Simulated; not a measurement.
# ErGa: from a guess to a relaxed structure, part 2 of 3

The task: take a trial cell of ErGa to zero force and stress, then test the end with a random kick.

DFT PBE, scalar-relativistic, plane waves, PAW; 4f electrons in the core of a trivalent norm-conserving potential. Earlier steps stand in the parts before.

### Step 4. Full relaxation

The end of the coarse run is made exact in the group found at a tolerance of 0.06 Å and reduced to its primitive cell.

input.yaml

```yaml
crystal:
  lattice:
    - [0.0, 2.930527422, 2.930527422]
    - [2.930527422, 0.0, 2.930527422]
    - [2.930527422, 2.930527422, 0.0]
  atoms:
    - { symbol: Er, position: [0.0, 0.0, 0.0] }
    - { symbol: Ga, position: [0.5, 0.5, 0.5] }
basis:
  ecutwfc: 770
kpoints:
  mp_grid: { grid: [16, 16, 16] }
hamiltonian:
  xc: pbe
  pseudopotentials:
    kind: paw
    paw: { Er: "pseudopotentials/pbe/nc/lanthanide_3plus/Er.nc.paw" }
scf:
  occupations: { method: gaussian, width: 0.1 }
output:
  forces: true
  stress: true
  eigenvalues: true
  write_density: true
  write_potential: true
  elf: true
  volumetric_format: npy
relax:
  adjacent_minimum: "off"
  f_tol: 0.01
  max_steps: 80
  cell: { stress_tol: 0.05 }
```

Launch:

```sh
$ dft run input.yaml --threads 1 --pin off --max-ram 2560MiB --backend cpu --events-out ev --progress --plain --runs-dir out
```

Standard output:

```text
Warning: RAYON_NUM_THREADS=1 ignored (pool sized by the plan → 1); use --threads N
Er: read from a norm-conserving record beside PAW files; such a site has no one-centre terms, and under a hybrid no exact exchange with its core (scaled_semilocal), whatever hamiltonian.pseudopotentials.frozen_core_exchange says
Engine: dft, aarch64-unknown-linux-gnu
Pseudopotentials: kind: paw
Pseudopotential: Er, nc, valence charge 11, recommended cutoff 761.918815 eV (normal), <dir>
Pseudopotential: Ga, paw, valence charge 13, recommended cutoff 420 eV (normal), Ga.paw
Functional definition: PBE
  parameter kappa = 0.804
  parameter beta = 0.06672455060314922
  exchange = pbe_x(kappa = kappa, mu = beta*pi^2/3)
  correlation = pbe_c(beta = beta)
Crystal: 2 atoms, lattice volume = 50.335 Å³
Basis set: ecut = 770 eV, 2421 PW (Γ), exchange–correlation on 80×80×80 points (8 copies of the dense FFT grid, shifted against one another)
Bands: 16, of which v1, the nominal top of the filled ones, is band 12 counted from 1 (11 counted from 0)
Symmetry: 48 space group operations
Space group: Fm-3m (ITA 225), of the structure as read, at distance tolerance 3.7e-5 Å
k-points: 145 of 4096
Non-local potential: Er, projectors of the file, l = 0: 2, l = 1: 2, l = 2: 2, l = 3: 1
Non-local potential: Ga, projectors of the file, l = 0: 2, l = 1: 2, l = 2: 3, l = 3: 1
PAW form: soft (Blöchl's): semilocal exchange-correlation on the pseudo side does not see the compensation charge
PAW one-centre angular grid: Ga, 590 points (default); XC on 64 Gauss nodes
Initial density: superposition of atomic densities (chi_scale 0.1, normalization cell, long waves kept (reshape's long-wave potential 0.00 eV rms))
Initial wavefunctions: pseudopotential atomic-orbital guess
Functional: x = pbe(κ = 0.804, μ = 0.2195149727645171), c = pbe(β = 0.06672455060314922)
SCF iter   1: F=—  HF=-5012.170912 eV  |F-HF|=—  |Δ(HF+E_count)|=         —  Δρ=3.62e-2  dr2=6.30e-1  ethr=3.10e-3  ⟨swp⟩=6.0  Hψ=14013  notcnv=0
preconditioner: auto → Kerker (q_TF=auto, 2.411 Å⁻¹)  [metal: Δε(μ)=0.004 eV  Ē_g=11.310 eV  σ=0.100 eV  W_gap=0.02  n_scr=14 (ndim 8)  ℏωp=20.9 eV  f_vac=0.000  D(μ)=3.64/eV (n_scr^D=50)]
SCF iter   2: F=—  HF=-5011.984130 eV  |F-HF|=—  |Δ(HF+E_count)|=   1.87e-1  Δρ=1.39e-2  dr2=9.65e-2  ethr=2.62e-3  ⟨swp⟩=3.0  Hψ=5617  notcnv=0  defer=21
SCF iter   3: F=—  HF=-5011.950362 eV  |F-HF|=—  |Δ(HF+E_count)|=   3.38e-2  Δρ=8.79e-3  dr2=4.33e-2  ethr=4.02e-4  ⟨swp⟩=2.0  Hψ=3270  notcnv=0  defer=21
SCF iter   4: F=—  HF=-5011.943944 eV  |F-HF|=—  |Δ(HF+E_count)|=   6.42e-3  Δρ=2.67e-3  dr2=1.80e-3  ethr=1.80e-4  ⟨swp⟩=2.5  Hψ=4106  notcnv=0  defer=21
SCF iter   5: F=—  HF=-5011.945591 eV  |F-HF|=—  |Δ(HF+E_count)|=   1.65e-3  Δρ=4.07e-4  dr2=6.68e-5  ethr=7.51e-6  ⟨swp⟩=2.0  Hψ=3611  notcnv=0  defer=21
SCF iter   6: F=—  HF=-5011.945600 eV  |F-HF|=—  |Δ(HF+E_count)|=   9.23e-6  Δρ=9.05e-5  dr2=3.38e-6  ethr=2.78e-7  ⟨swp⟩=2.0  Hψ=3978  notcnv=0  defer=21
SCF iter   7: F=—  HF=-5011.945599 eV  |F-HF|=—  |Δ(HF+E_count)|=   1.43e-6  Δρ=2.51e-5  dr2=4.62e-7  ethr=1.41e-8  ⟨swp⟩=3.3  Hψ=4820  notcnv=0  defer=21
SCF iter   8: F=-5011.945599 eV  HF=-5011.945599 eV  |F-HF|=6.28e-9  |Δ(HF+E_count)|=   4.33e-8  Δρ=6.01e-6  dr2=3.01e-8  ethr=4.17e-10  ⟨swp⟩=12.7  Hψ=22040  notcnv=0
SCF 1 converged in 8 iterations: F = -5011.945599 eV  dr2 = 3.01e-8
relax step   1: F+E_penalty+E_count = -5011.94559900 eV  Δ(F+E_penalty+E_count) = +0.000e0 eV  max|allowed force component| = 1.440e-29 eV/Å  Δτ_max = 0.0000 Å  P = +0.133 GPa  Ω = 50.335 Å³  (8 SCF iters, dr2 threshold 1.00e-7 eV, accepted)
Crystal: 2 atoms, lattice volume = 50.516 Å³
Basis set: ecut = 770 eV, 2445 PW (Γ), exchange–correlation on 80×80×80 points (8 copies of the dense FFT grid, shifted against one another)
Initial density: handed on by an earlier stage of this run
Initial wavefunctions: those handed on with the density
iter 1 solved again at ethr=1.63e-7 eV; its pass at ethr=3.10e-3 eV (dr2=3.91e-5 eV) is discarded
SCF iter   1: F=—  HF=-5011.945637 eV  |F-HF|=—  |Δ(HF+E_count)|=         —  Δρ=1.78e-4  dr2=2.63e-5  ethr=1.63e-7  ⟨swp⟩=2.1  Hψ=14951  notcnv=0
preconditioner: auto → Kerker (q_TF=auto, 2.410 Å⁻¹)  [metal: Δε(μ)=0.009 eV  Ē_g=12.774 eV  σ=0.100 eV  W_gap=0.05  n_scr=14 (ndim 8)  ℏωp=20.9 eV  f_vac=0.000  D(μ)=4.01/eV (n_scr^D=58)]
SCF iter   2: F=—  HF=-5011.945630 eV  |F-HF|=—  |Δ(HF+E_count)|=   7.29e-6  Δρ=8.32e-5  dr2=7.35e-6  ethr=1.10e-7  ⟨swp⟩=2.1  Hψ=3405  notcnv=0
SCF iter   3: F=—  HF=-5011.945627 eV  |F-HF|=—  |Δ(HF+E_count)|=   3.01e-6  Δρ=4.77e-5  dr2=1.62e-6  ethr=3.06e-8  ⟨swp⟩=2.0  Hψ=3476  notcnv=0
SCF iter   4: F=—  HF=-5011.945626 eV  |F-HF|=—  |Δ(HF+E_count)|=   8.64e-7  Δρ=9.21e-6  dr2=2.45e-8  ethr=1.83e-10  ⟨swp⟩=10.8  Hψ=22515  notcnv=0
SCF iter   5: F=-5011.945626 eV  HF=-5011.945626 eV  |F-HF|=5.31e-9  |Δ(HF+E_count)|=   4.21e-8  Δρ=3.80e-6  dr2=6.37e-9  ethr=1.02e-10  ⟨swp⟩=9.7  Hψ=17090  notcnv=0
SCF 2 converged in 5 iterations: F = -5011.945626 eV  dr2 = 6.37e-9
relax step   2: F+E_penalty+E_count = -5011.94562577 eV  Δ(F+E_penalty+E_count) = -2.677e-5 eV  max|allowed force component| = 7.836e-29 eV/Å  Δτ_max = 0.0000 Å  P = -0.076 GPa  Ω = 50.516 Å³  energy of the carried Pulay correction = -4.547e-6 eV  (5 SCF iters, dr2 threshold 4.40e-8 eV, accepted)
Crystal: 2 atoms, lattice volume = 50.450 Å³
iter 1 solved again at ethr=2.05e-8 eV; its pass at ethr=3.10e-3 eV (dr2=4.91e-6 eV) is discarded
SCF iter   1: F=—  HF=-5011.945645 eV  |F-HF|=—  |Δ(HF+E_count)|=         —  Δρ=6.61e-5  dr2=3.38e-6  ethr=2.05e-8  ⟨swp⟩=2.3  Hψ=15118  notcnv=0
preconditioner: auto → Kerker (q_TF=auto, 2.411 Å⁻¹)  [metal: Δε(μ)=0.009 eV  Ē_g=12.767 eV  σ=0.100 eV  W_gap=0.05  n_scr=14 (ndim 8)  ℏωp=20.9 eV  f_vac=0.000  D(μ)=4.00/eV (n_scr^D=58)]
SCF iter   2: F=—  HF=-5011.945644 eV  |F-HF|=—  |Δ(HF+E_count)|=   9.87e-7  Δρ=2.99e-5  dr2=9.06e-7  ethr=1.41e-8  ⟨swp⟩=2.0  Hψ=3368  notcnv=0
SCF iter   3: F=—  HF=-5011.945643 eV  |F-HF|=—  |Δ(HF+E_count)|=   3.78e-7  Δρ=1.72e-5  dr2=2.13e-7  ethr=3.78e-9  ⟨swp⟩=2.0  Hψ=3479  notcnv=0
SCF iter   4: F=-5011.945643 eV  HF=-5011.945643 eV  |F-HF|=4.24e-9  |Δ(HF+E_count)|=   1.07e-7  Δρ=3.19e-6  dr2=2.66e-9  ethr=6.06e-11  ⟨swp⟩=8.3  Hψ=18289  notcnv=0
SCF 3 converged in 4 iterations: F = -5011.945643 eV  dr2 = 2.66e-9
relax step   3: F+E_penalty+E_count = -5011.94564334 eV  Δ(F+E_penalty+E_count) = -1.757e-5 eV  max|allowed force component| = 2.485e-29 eV/Å  Δτ_max = 0.0000 Å  P = -0.001 GPa  Ω = 50.450 Å³  energy of the carried Pulay correction = -2.885e-6 eV  (4 SCF iters, dr2 threshold 1.45e-8 eV, accepted)
Initial wavefunctions: pseudopotential atomic-orbital guess (no wavefunctions were taken with the density)
iter 1 solved again at ethr=8.15e-9 eV; its pass at ethr=3.10e-3 eV (dr2=1.96e-6 eV) is discarded
SCF iter   1: F=—  HF=-5011.945646 eV  |F-HF|=—  |Δ(HF+E_count)|=         —  Δρ=3.73e-6  dr2=2.88e-9  ethr=8.15e-9  ⟨swp⟩=4.2  Hψ=22411  notcnv=0
preconditioner: auto → Kerker (q_TF=auto, 2.411 Å⁻¹)  [metal: Δε(μ)=0.009 eV  Ē_g=12.770 eV  σ=0.100 eV  W_gap=0.05  n_scr=14 (ndim 8)  ℏωp=20.9 eV  f_vac=0.000  D(μ)=4.00/eV (n_scr^D=58)]
SCF iter   2: F=—  HF=-5011.945646 eV  |F-HF|=—  |Δ(HF+E_count)|=   5.09e-8  Δρ=2.68e-6  dr2=1.48e-9  ethr=1.20e-11  ⟨swp⟩=3.0  Hψ=5218  notcnv=0
SCF iter   3: F=—  HF=-5011.945646 eV  |F-HF|=—  |Δ(HF+E_count)|=   3.50e-9  Δρ=3.56e-7  dr2=7.90e-11  ethr=6.16e-12  ⟨swp⟩=2.0  Hψ=3310  notcnv=0
SCF iter   4: F=—  HF=-5011.945646 eV  |F-HF|=—  |Δ(HF+E_count)|=  1.90e-10  Δρ=2.88e-7  dr2=3.30e-11  ethr=1.00e-12  ⟨swp⟩=8.0  Hψ=14050  notcnv=0
SCF iter   5: F=-5011.945646 eV  HF=-5011.945646 eV  |F-HF|=1.82e-12  |Δ(HF+E_count)|=  2.82e-11  Δρ=8.70e-8  dr2=4.84e-12  ethr=1.00e-12  ⟨swp⟩=6.9  Hψ=11873  notcnv=0
SCF 4 converged in 5 iterations: F = -5011.945646 eV  dr2 = 4.84e-12
relax step   4: F+E_penalty+E_count = -5011.94564625 eV  Δ(F+E_penalty+E_count) = -2.913e-6 eV  max|allowed force component| = 1.249e-29 eV/Å  Δτ_max = 0.0000 Å  P = -0.000 GPa  Ω = 50.450 Å³  stress off target by 1.86e-4 GPa  SCF on the basis re-selected at this cell (its energy is not comparable with the rows above)  (5 SCF iters)
basis re-selected at this cell: Δ(F+E_penalty+E_count) = -2.913e-6 eV, ΔP = +0.000 GPa vs the last step (what re-selecting the basis moved, of the pressure what is left beyond the Pulay correction that the steps carried, after the strain that the cell walked since its last selection, with what the two solves' SCF thresholds leave and, on support functions, any second-order correction that the steps lacked; it is no measure of the basis error at this ecutwfc). This SCF's stress stands 1.86e-4 GPa from its target on what of the cell is left free (relax.cell.stress_tol is 5.00e-2 GPa) and its largest allowed force component is 1.25e-29 eV/Å (relax.f_tol is 1.00e-2 eV/Å): within both
SCF converged after 5 iterations
Free energy (F): -5011.945646 eV
Harris-Foulkes:  -5011.945646 eV  (|F-HF|=1.82e-12)
Internal energy: -5011.925628 eV  (E = F + TS)
E sigma→0 (E₀):  -5011.935637 eV
Entropy (-TS):   -0.020018 eV (-10.009 meV/atom)
Fermi energy:    9.219617 eV
--- Per-component energies (eV) ---
  E_band       = -186.341404
  E_kinetic    = 418.283057
  E_local      = -2575.702997  (includes V_loc(G=0)·N_el)
  E_nonlocal   = 414.480597
  E_hartree    = 1112.617916
  E_xc         = -383.263293
  E_vxc        = -266.144361  (∫ρ·V_xc dr)
  E_paw        = -1983.703501  (= ΣΔE_a)
  E_vpaw       = -402.493478  (= ΣTr[D̂ρ^β])
  E_aug_tail   = -0.000002  (compensation charges beyond the density's cutoff)
  E_ewald      = -2014.637407
  E_smearing   = -0.020018  (= −TS)
  E_closure    = 0.000000  (closes the sum)
  Σ components = -5011.945646   (vs F -5011.945646, Δ=0.00e0)
--- Forces (eV/Å), atoms counted from 1 ---
  atom   1  Er    -0.00000000    -0.00000000     0.00000000
  atom   2  Ga     0.00000000     0.00000000     0.00000000
  max |Σ_I F_I| component: 2.13e-29 eV/Å
--- Stress (GPa, compression-positive) ---
       -0.000186       0.000000       0.000000
        0.000000      -0.000186      -0.000000
        0.000000      -0.000000      -0.000186
  P = ⅓ Tr σ = -0.0002 GPa (-0.002 kbar)
--- Band table (eV; the first three rows and the last of 145) ---
  k-point 0: bands = ["-41.4626", "-15.2397", "-15.2397", "-15.2397", "-5.1154", "-5.1154", "-5.0669", "-5.0669", "-5.0669", "1.3608", "11.0415", "11.0415", "11.0415", "12.0243", "12.0243", "12.9351"]
  k-point 1: bands = ["-41.4625", "-15.2447", "-15.2405", "-15.2405", "-5.1139", "-5.1139", "-5.0666", "-5.0663", "-5.0663", "1.4206", "10.8085", "11.0181", "11.0181", "11.6967", "11.6967", "12.8212"]
  k-point 2: bands = ["-41.4620", "-15.2588", "-15.2428", "-15.2428", "-5.1098", "-5.1098", "-5.0655", "-5.0645", "-5.0645", "1.5980", "10.1924", "10.7407", "10.7407", "11.5252", "11.5252", "12.6413"]
  k-point 144: bands = ["-41.4572", "-15.3185", "-15.3185", "-15.2910", "-5.1094", "-5.0844", "-5.0577", "-5.0577", "-5.0404", "3.8327", "8.1662", "8.1662", "8.4277", "13.0101", "13.0101", "13.1589"]
--- Relaxed structure (3 steps of the walk, 3 accepted, 1 SCFs on fresh bases) ---
  F+E_penalty+E_count = -5011.94564625 eV   max|allowed force component| = 1.249e-29 eV/Å   (the final SCF, on the basis selected at the relaxed cell)
  cell:  # Å, volume = 50.4496 Å³
    - [-1.019170342774855e-34, 2.9327557886776137, 2.9327557886776137]
    - [2.9327557886776137, -1.2738430082238973e-34, 2.9327557886776137]
    - [2.9327557886776137, 2.9327557886776137, 2.038052876962499e-34]
  atoms:
    - { symbol: Er, position: [-2.5671706002714898e-37, 5.9900647358720276e-37, 9.412958871597087e-37] }
    - { symbol: Ga, position: [0.5, 0.5, 0.5] }
```

It took 76 s on 1 thread of Arm Neoverse V1, shared host; peak memory 0.54 GiB.

Step by step:

```
step  energy from step 1 (eV/cell)  largest force component (eV/Å)  pressure (GPa)  volume (Å³)
   1                        0.0000                          0.0000            0.13        50.33
   2                        0.0000                          0.0000           -0.08        50.52
   3                        0.0000                          0.0000            0.00        50.45
   4                        0.0000                          0.0000            0.00        50.45
```

Step 1 is the start. Step 4 repeats the geometry before it on a plane-wave basis chosen anew for that cell, so its energy need not be comparable with the rows above.

Lengths and angles in the start's conventional setting:

|  | before | after | change |
| --- | --- | --- | --- |
| a (Å) | 5.861 | 5.866 | +0.1 % |
| b (Å) | 5.861 | 5.866 | +0.1 % |
| c (Å) | 5.861 | 5.866 | +0.1 % |
| volume (Å³/atom) | 25.17 | 25.22 | +0.2 % |
| shortest distance (Å) | 2.931 | 2.933 | +0.1 % |
| space group (0.01 Å) | Fm-3m | Fm-3m | same |

Forces and stress were held to the start's 48 operations: a distortion of lower symmetry was not tested.

The maps below are laid out on this run's own conventional cell (a, b, c = 5.866, 5.866, 5.866 Å).

Density in a lattice plane of the grid's cell (edges 5.87 and 5.87 Å, at 0.000 of the third edge), which holds Er and Ga.

Values in e/Å³, 12 rows by 12 columns:
```
 3.05  2.20  0.35  0.16  0.28  1.38  6.26  1.40  0.29  0.16  0.35  2.20
 0.63  0.35  0.12  0.11  0.16  0.28  0.39  0.29  0.16  0.11  0.12  0.35
 0.20  0.16  0.11  0.09  0.11  0.16  0.20  0.16  0.11  0.09  0.11  0.16
 0.39  0.28  0.16  0.11  0.12  0.35  0.63  0.35  0.12  0.11  0.16  0.29
 6.26  1.38  0.28  0.16  0.35  2.20  3.05  2.20  0.35  0.16  0.29  1.40
41.81  6.26  0.39  0.20  0.63  3.05  1.05  3.05  0.63  0.20  0.39  6.26
 6.26  1.40  0.29  0.16  0.35  2.20  3.05  2.20  0.35  0.16  0.28  1.38
 0.39  0.29  0.16  0.11  0.12  0.35  0.63  0.35  0.12  0.11  0.16  0.28
 0.20  0.16  0.11  0.09  0.11  0.16  0.20  0.16  0.11  0.09  0.11  0.16
 0.63  0.35  0.12  0.11  0.16  0.29  0.39  0.28  0.16  0.11  0.12  0.35
 3.05  2.20  0.35  0.16  0.29  1.40  6.26  1.38  0.28  0.16  0.35  2.20
 1.05  3.05  0.63  0.20  0.39  6.26 41.81  6.26  0.39  0.20  0.63  3.05
```
Columns run along the first of these edges and rows up along the second, over one cell in 12 and 12 even steps from the bottom left corner. Atoms in the plane (fractional): Er at (0.00, 0.00), Er at (0.50, 0.50), Ga at (0.00, 0.50), Ga at (0.50, 1.00).

ELF in the same plane.

Ten even steps from '0' (0.02) to '9' (0.87):
```
469941244310001344214996
999621354332123345312699
764201355443334455310246
111012345554445554321011
223333333332223333333332
445554321011111012345554
334455310246764201355443
123345312699999621354332
001344214996469941244310
411234215982028951243211
001344214996469941244310
123345312699999621354332
334455310246764201355443
445554321011111012345554
223333333332223333333332
111012345554445554321011
764201355443334455310246
999621354332123345312699
469941244310001344214996
028951243211411234215982
```
Columns run along the first of these edges and rows up along the second, over one cell in 24 and 20 even steps from the bottom left corner. Atoms in the plane (fractional): Er at (0.00, 0.00), Er at (0.50, 0.50), Ga at (0.00, 0.50), Ga at (0.50, 1.00).

Both are smooth fields of the valence electrons: close to the nuclei they are not physical.

Maxima of ELF outside the ion cores: 0.52 beside Ga, off the lines to its neighbours, 1.4 Å from Ga.

### Step 5. A further run, with the input changed

input.yaml

```yaml
crystal:
  lattice:
    - [0.0, 1.55194691, 1.55194691]
    - [1.55194691, 0.0, 1.55194691]
    - [1.55194691, 1.55194691, 0.0]
  atoms:
    - { symbol: Er, position: [0.0, 0.0, 0.0] }
    - { symbol: Ga, position: [0.5, 0.5, 0.5] }
basis:
  ecutwfc: 770
kpoints:
  mp_grid: { grid: [16, 16, 16] }
hamiltonian:
  xc: pbe
  pseudopotentials:
    kind: paw
    paw: { Er: "pseudopotentials/pbe/nc/lanthanide_3plus/Er.nc.paw" }
scf:
  occupations: { method: gaussian, width: 0.1 }
  max_iter: 75
output:
  forces: true
  eigenvalues: true
  stress: true
```

Launch:

```sh
$ dft run input.yaml --threads 1 --pin off --max-ram 2560MiB --backend cpu --events-out ev --progress --plain --runs-dir out
```

Standard output, cut to the lines that bear on the results:

```text
Warning: RAYON_NUM_THREADS=1 ignored (pool sized by the plan → 1); use --threads N
Er: read from a norm-conserving record beside PAW files; such a site has no one-centre terms, and under a hybrid no exact exchange with its core (scaled_semilocal), whatever hamiltonian.pseudopotentials.frozen_core_exchange says
[...]
[... 2 set-up lines as earlier in the session ...]
[...]
  atom   2  Ga     0.00000000    -0.00000000     0.00000000
[...]
--- Stress (GPa, compression-positive) ---
     4952.241505      -0.000000       0.000000
       -0.000000    4952.241505       0.000000
       -0.000000      -0.000000    4952.241505
  P = ⅓ Tr σ = 4952.2415 GPa (49522.415 kbar)
--- Band table (eV; the first three rows and the last of 145) ---
  k-point 0: bands = ["5.1213", "39.1448", "39.1448", "39.1448", "39.4348", "39.4348", "44.1661", "44.1661", "44.1661", "69.6706", "69.9113", "69.9113", "69.9113", "73.8013", "81.7148", "81.7148"]
[...]
```

Wall time 5.5 s (1 thread of Arm Neoverse V1, shared host); peak memory 0.29 GiB.

### Step 6. Can this result be trusted?

This run ends as converged, with warnings (mixed paw set). It gives a pressure of 4952 GPa, far from the sound run.

The structure is shrunk by the factor 0.529 between bohr and ångström. The shortest distance in the input is 1.55 Å, between atoms 1 (Er) and 2 (Ga).

The cure: remove the wrong conversion.

```
    run     ending   energy change  pressure (GPa)  gap (eV)  force (eV/Å)  cycles   time
 step 4  converged               0             0.0      0.00          0.00       -   76 s
altered  converged  +59.15 eV/atom          4952.2      0.00          0.00       7  5.5 s
```

Changing the structure moves the energy by +59.15 eV/atom, and the pressure goes from 0.0 to 4952.2 GPa.

### Step 7. Kick test: the unmoved cell on a coarse mesh

input.yaml

```yaml
crystal:
  lattice:
    - [0.0, 2.9327557887, 2.9327557887]
    - [5.8655115774, 2.9327557887, -2.9327557887]
    - [-5.8655115774, 2.9327557887, -2.9327557887]
  atoms:
    - { symbol: Er, position: [0.0, 0.0, 1.0] }
    - { symbol: Er, position: [0.5, 0.5, 0.0] }
    - { symbol: Er, position: [0.5, 1.0, 0.5] }
    - { symbol: Er, position: [0.0, 0.5, 0.5] }
    - { symbol: Ga, position: [0.0, 0.25, 0.75] }
    - { symbol: Ga, position: [0.5, 0.75, 0.75] }
    - { symbol: Ga, position: [0.5, 0.25, 0.25] }
    - { symbol: Ga, position: [0.0, 0.75, 0.25] }
basis:
  ecutwfc: 770
kpoints:
  mp_grid: { grid: [6, 4, 4] }
hamiltonian:
  xc: pbe
  pseudopotentials:
    kind: paw
    paw: { Er: "pseudopotentials/pbe/nc/lanthanide_3plus/Er.nc.paw" }
scf:
  occupations: { method: gaussian, width: 0.2 }
  lower_state_search: "off"
output:
  forces: true
  stress: true
  eigenvalues: true
```

Launch:

```sh
$ dft run input.yaml --threads 1 --pin off --max-ram 2560MiB --backend cpu --events-out ev --progress --plain --runs-dir out
```

Standard output, cut to the lines that bear on the results:

```text
[...]
SCF converged after 9 iterations
Free energy (F): -20047.876335 eV
[...]
E sigma→0 (E₀):  -20047.737643 eV
Entropy (-TS):   -0.277383 eV (-34.673 meV/atom)
Fermi energy:    9.230823 eV
[...]
--- Forces (eV/Å), atoms counted from 1 ---
  atom   1  Er     0.00000000    -0.00000000     0.00000000
  atom   2  Er     0.00000000     0.00000000     0.00000000
  atom   3  Er     0.00000000     0.00000000     0.00000000
[...]
  atom   5  Ga     0.00000000     0.00000000     0.00000000
  atom   6  Ga     0.00000000    -0.00000000    -0.00000000
  atom   7  Ga     0.00000000    -0.00000000    -0.00000000
  atom   8  Ga     0.00000000     0.00000000     0.00000000
[...]
--- Stress (GPa, compression-positive) ---
       -0.104006      -0.000000      -0.000000
        0.000000       0.135105       0.003012
       -0.000000       0.003012       0.135105
  P = ⅓ Tr σ = 0.0554 GPa (0.554 kbar)
--- Band table (eV; the first three rows and the last of 28) ---
[...]
```

It took 46 s on 1 thread of Arm Neoverse V1, shared host; peak memory 0.88 GiB.

The cell holds 8 atoms, 4 times the relaxed one.

(Continued in part 3 of 3.)
